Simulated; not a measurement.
# Co: equation of state with LDA

Crystal: Co.

```
CELL_PARAMETERS angstrom
2.47200 0.00000 0.00000
-1.23600 2.14081 0.00000
0.00000 0.00000 4.02114
ATOMIC_POSITIONS crystal
Co 0.66667 0.33333 0.75000
Co 0.33333 0.66667 0.25000
```

```
Program             : unnamed code
Task                : equation of state
Functional          : LDA
Potentials or basis : all-electron LAPW, scalar-relativistic
Basis error allowed : 0.001 eV/atom
k mesh              : 12 × 12 × 7
Occupations         : fermi-dirac, width 0.05 eV
Spin                : collinear spin, ferromagnetic start
Starting moments    : [2.0, 2.0] μB
```

| Quantity | Value |
| --- | --- |
| Equilibrium volume | 9.98 Å³/atom (rough: see the caveat) |
| Bulk modulus at fixed shape and positions | 275 GPa (rough) |

Energy against volume, from the lowest point:
| volume (Å³/atom) | energy (meV/atom) |
| --- | --- |
| 10.002 | 0.00 |
| 10.215 | 4.27 |
| 10.427 | 15.38 |
| 10.640 | 32.36 |
| 10.853 | 54.34 |
| 11.066 | 80.81 |
| 11.279 | 111.25 |

All runs of the series together: 5.7 min on 2 threads of Intel(R) Xeon(R) Processor @ 2.50GHz (Skylake/Cascade Lake) (shared host).

Caveat: the minimum lies near or beyond the end of the volumes run; the cell was scaled at fixed shape and fractional positions, which overstates the stiffness of a crystal with free parameters, most of all of layers and chains.
